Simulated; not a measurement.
# MnMe2 (C2H6Mn) (sextet): one molecule under many settings

How do the results and run time of MnMe2 (C2H6Mn) (sextet) respond when the settings are drawn wide?

Method: the settings change from run to run; program: unnamed code, Gaussian basis.

2 further runs of the same task are left out: 2 for a known fault of the program.

## (1) The geometry

An earlier r2SCAN-D4 in a triple-zeta def2 set relaxation fixed the geometry.

9 atoms, charge 0, spin multiplicity 6.

Atoms are counted from 1 here; the program's logs count them from 0.

Bond lengths: Mn1–C2 2.065 Å, Mn1–C6 2.065 Å, C2–H3 1.097 Å, C2–H4 1.097 Å, C2–H5 1.097 Å, C6–H7 1.097 Å, C6–H8 1.097 Å, C6–H9 1.097 Å. Angles: C2–Mn1–C6 178.3°, Mn1–C2–H3 112.2°, Mn1–C2–H4 112.2°, Mn1–C2–H5 112.5°, H3–C2–H4 106.5°, H3–C2–H5 106.5°, H4–C2–H5 106.5°, Mn1–C6–H7 112.5°, Mn1–C6–H8 112.2°, Mn1–C6–H9 112.2°, H7–C6–H8 106.5°, H7–C6–H9 106.5°, H8–C6–H9 106.5°.

## (2) B3LYP5/def2-TZVP

Options: restricted open-shell orbitals, atoms shaken by 0.15 Å, a point charge of 2.00 e beside it.

Input file in.yaml:

```yaml
crystal:
  periodic: [false, false, false]
  atoms:
    - {symbol: Mn, position_ang: [-0.325661, -0.090532, -0.244457]}
    - {symbol: C, position_ang: [0.093134, -0.273050, 2.248361]}
    - {symbol: H, position_ang: [-0.059501, 0.760708, 2.810412]}
    - {symbol: H, position_ang: [0.810786, -0.598748, 2.633701]}
    - {symbol: H, position_ang: [-0.834044, -0.349662, 2.573716]}
    - {symbol: C, position_ang: [-0.004361, 0.356062, -2.017880]}
    - {symbol: H, position_ang: [-0.818478, -0.461642, -2.384308]}
    - {symbol: H, position_ang: [0.973937, -0.650308, -2.424675]}
    - {symbol: H, position_ang: [0.040965, 1.175089, -2.382234]}
basis:
  gaussian: {orbitals: def2-TZVP, point_charges: [{charge: 2.00, position_ang: [4.644, 0.213, 0.935]}]}
magnetization: {spin_polarized: false, initial_magnetization: 5}
hamiltonian: {xc: {name: B3LYP5}}
output: {forces: true}
```

On the command line:

```bash
$ dft run in.yaml --threads 4 --pin off --events-out ev --progress --plain --max-ram 3916MiB
```

Standard output (excerpt; [...] marks lines left out):

```text
Functional definition: B3LYP5
  name "B3LYP5"
  cite "Stephens, Devlin, Chabalowski & Frisch, J. Phys. Chem. 98, 11623 (1994) doi:10.1021/j100096a001"
  cite "Becke, Phys. Rev. A 38, 3098 (1988) doi:10.1103/PhysRevA.38.3098"
  cite "Lee, Yang & Parr, Phys. Rev. B 37, 785 (1988) doi:10.1103/PhysRevB.37.785"
  cite "Vosko, Wilk & Nusair, Can. J. Phys. 58, 1200 (1980) doi:10.1139/p80-159"
[...]
1111 factors; their error is unknown
[...]
mean field -33484.02899355 eV, -1230.5153692229 hartree, gradient 4.0e-5 eV, S^2 8.750000; 1 other end points of the search recorded, 0 dependent functions left out
[...]
reference -33484.02926887 eV, -1230.5153793406 hartree; 24, 19 occupied and 119, 124 virtual orbitals, 1111 factors
Total energy: -33484.02926887 eV, -1230.5153793406 hartree
Atom 0 at    -0.325661    -0.090532    -0.244457 Å, force    -0.091660    -0.591743     4.814663 eV/Å
Atom 1 at     0.093134    -0.273050     2.248361 Å, force    -7.285239     9.394998    -7.796644 eV/Å
Atom 2 at    -0.059501     0.760708     2.810412 Å, force     1.440022    -0.406469    -1.534362 eV/Å
Atom 3 at     0.810786    -0.598748     2.633701 Å, force    10.323086    -6.085975     6.060934 eV/Å
Atom 4 at    -0.834044    -0.349662     2.573716 Å, force    -4.414293    -2.882304     1.386667 eV/Å
Atom 5 at    -0.004361     0.356062    -2.017880 Å, force     0.782174   -15.081805     1.525111 eV/Å
Atom 6 at    -0.818478    -0.461642    -2.384308 Å, force     0.984323     2.430614     0.082487 eV/Å
Atom 7 at     0.973937    -0.650308    -2.424675 Å, force    -2.033356     3.322181     0.992224 eV/Å
Atom 8 at     0.040965     1.175089    -2.382234 Å, force     0.658562     9.896287    -5.616268 eV/Å
Dipole moment:    -0.830371    -0.087390    -0.544830 e Å
```

Wall time 8 s (4 threads of Arm Neoverse V1, shared host).

Largest force 15.179 eV/Å, dipole 4.79 D.

## (3) wB97M-V/def2-mTZVP

Options: a point charge of 1.00 e beside it, the search for lower states set to full.

Input file in.yaml:

```yaml
crystal:
  periodic: [false, false, false]
  atoms:
    - {symbol: Mn, position_ang: [-0.026266, -0.019792, -0.001054]}
    - {symbol: C, position_ang: [-0.016132, -0.091500, 2.062644]}
    - {symbol: H, position_ang: [0.023552, 0.908781, 2.511833]}
    - {symbol: H, position_ang: [0.847451, -0.643138, 2.454774]}
    - {symbol: H, position_ang: [-0.909453, -0.580733, 2.470399]}
    - {symbol: C, position_ang: [0.013279, 0.089376, -2.062757]}
    - {symbol: H, position_ang: [-0.873818, -0.361806, -2.524415]}
    - {symbol: H, position_ang: [0.882731, -0.426305, -2.489338]}
    - {symbol: H, position_ang: [0.058645, 1.125107, -2.422076]}
basis:
  gaussian: {orbitals: def2-mTZVP, point_charges: [{charge: 1.00, position_ang: [4.774, 0.967, -0.094]}]}
magnetization: {spin_polarized: true, initial_magnetization: 5}
hamiltonian: {xc: {name: wB97M-V}}
scf: {lower_state_search: full}
```

The command is unchanged.

Standard output (excerpt; [...] marks lines left out):

```text
Functional definition: wB97M-V
  name "wB97M-V"
  cite "Mardirossian & Head-Gordon, J. Chem. Phys. 144, 214110 (2016) doi:10.1063/1.4952647"
  cite "Becke, J. Chem. Phys. 107, 8554 (1997) doi:10.1063/1.475007"
  cite "Vydrov & Van Voorhis, J. Chem. Phys. 133, 244103 (2010) doi:10.1063/1.3521275"
  # Of w^i u^j: cxij and so on, Table III.
[...]
  gx(w, u) = 1 - cx + cx01*u + cx10*w
  gss(w, u) = css00 + css04*u^4 + css10*w + css20*w^2 + css43*w^4*u^3
  gos(w, u) = cos00 + cos10*w + (cos20 + cos21*u)*w^2 + (cos60 + cos61*u)*w^6
[...]
      + integral(e_c_pw_mod_opposite_spin*gos(b97_w_opposite, b97_u_opposite)) + vv10(b, c)
920 factors; integrals over basis functions are off by at most 1.1e-3 eV
252 factors; integrals over basis functions are off by at most 6.3e-6 eV
[...]
mean field -33488.77125078 eV, -1230.6896439616 hartree, gradient 7.5e-5 eV, S^2 8.761580; 4 other end points of the search recorded, 0 dependent functions left out
reference -33488.77130667 eV, -1230.6896460157 hartree; 24, 19 occupied and 65, 70 virtual orbitals, 920 factors
Total energy: -33488.77130667 eV, -1230.6896460157 hartree
```

Run time: 22 s. Hardware: 4 threads of Arm Neoverse V1, shared host.

⟨S²⟩ 8.762.

## (4) PBEsol/def2-SVPD

Options: restricted open-shell orbitals, D4 dispersion, the search for lower states set to off.

in.yaml: that of step 3 with these lines changed.

```diff
@@ -13,5 +13,6 @@
 basis:
-  gaussian: {orbitals: def2-mTZVP, point_charges: [{charge: 1.00, position_ang: [4.774, 0.967, -0.094]}]}
-magnetization: {spin_polarized: true, initial_magnetization: 5}
-hamiltonian: {xc: {name: wB97M-V}}
-scf: {lower_state_search: full}
+  gaussian: {orbitals: def2-SVPD}
+magnetization: {spin_polarized: false, initial_magnetization: 5}
+hamiltonian: {xc: {name: PBEsol}, dispersion: d4}
+scf: {lower_state_search: off}
+output: {forces: true}
```

Same command.

Standard output (excerpt; [...] marks lines left out):

```text
Functional definition: PBEsol
  name "PBEsol"
  cite "Perdew et al., Phys. Rev. Lett. 100, 136406 (2008) doi:10.1103/PhysRevLett.100.136406"
  cite "Perdew, Burke & Ernzerhof, Phys. Rev. Lett. 77, 3865 (1996) doi:10.1103/PhysRevLett.77.3865"
  parent pbesol
[...]
1137 factors; their error is unknown
[...]
mean field -33436.12604309 eV, -1228.7549682632 hartree, gradient 7.0e-6 eV, S^2 8.750000; 0 other end points of the search recorded, 0 dependent functions left out
[...]
reference -33436.12611323 eV, -1228.7549708407 hartree; 24, 19 occupied and 98, 103 virtual orbitals, 1137 factors
Total energy: -33436.16566265 eV, -1228.7564242554 hartree
Atom 0 at    -0.026266    -0.019792    -0.001054 Å, force    -0.017906    -0.013497    -0.000731 eV/Å
Atom 1 at    -0.016132    -0.091500     2.062644 Å, force     0.007930     0.043751    -0.973942 eV/Å
Atom 2 at     0.023552     0.908781     2.511833 Å, force     0.021363     0.512500     0.247921 eV/Å
Atom 3 at     0.847451    -0.643138     2.454774 Å, force     0.444687    -0.283211     0.217513 eV/Å
Atom 4 at    -0.909453    -0.580733     2.470399 Å, force    -0.462956    -0.253587     0.219135 eV/Å
Atom 5 at     0.013279     0.089376    -2.062757 Å, force    -0.005942    -0.041651     0.974095 eV/Å
Atom 6 at    -0.873818    -0.361806    -2.524415 Å, force    -0.459630    -0.233188    -0.247079 eV/Å
Atom 7 at     0.882731    -0.426305    -2.489338 Å, force     0.447930    -0.263340    -0.235116 eV/Å
Atom 8 at     0.058645     1.125107    -2.422076 Å, force     0.024522     0.532222    -0.201796 eV/Å
Dipole moment:    -0.012207    -0.009230    -0.000490 e Å
Checks for a lower state left out: stability, starts, cluster_reference, orbital_swaps, neighbouring_geometries, increment
```

It took 1.6 s on 4 threads of Arm Neoverse V1, shared host.

Largest force 0.975 eV/Å, dipole 0.07 D.

## (5) All runs side by side

```csv
level,charge,multiplicity,geometry,functions,energy (eV),time
B3LYP5/def2-TZVP,0,6,"shaken, point charge",143,-33484.029,8 s
wB97M-V/def2-mTZVP,0,6,"relaxed, point charge",89,-33488.771,22 s
PBEsol/def2-SVPD,0,6,relaxed,122,-33436.166,1.6 s
```

## (6) What came out

```
quantity                     value
    runs                         3
quickest   PBEsol/def2-SVPD, 1.6 s
 slowest  wB97M-V/def2-mTZVP, 22 s
```

In words: The runs differ in state or geometry as well as level, so their energies can't be set against each other. Run time spans a factor of 14, from PBEsol/def2-SVPD to wB97M-V/def2-mTZVP. The jobs differ in tasks and options as well as level. At the r2SCAN-D4/def2-TZVP geometry and in the same state, runs without warnings or point charges leave forces up to 0.98 eV/Å (PBEsol/def2-SVPD).
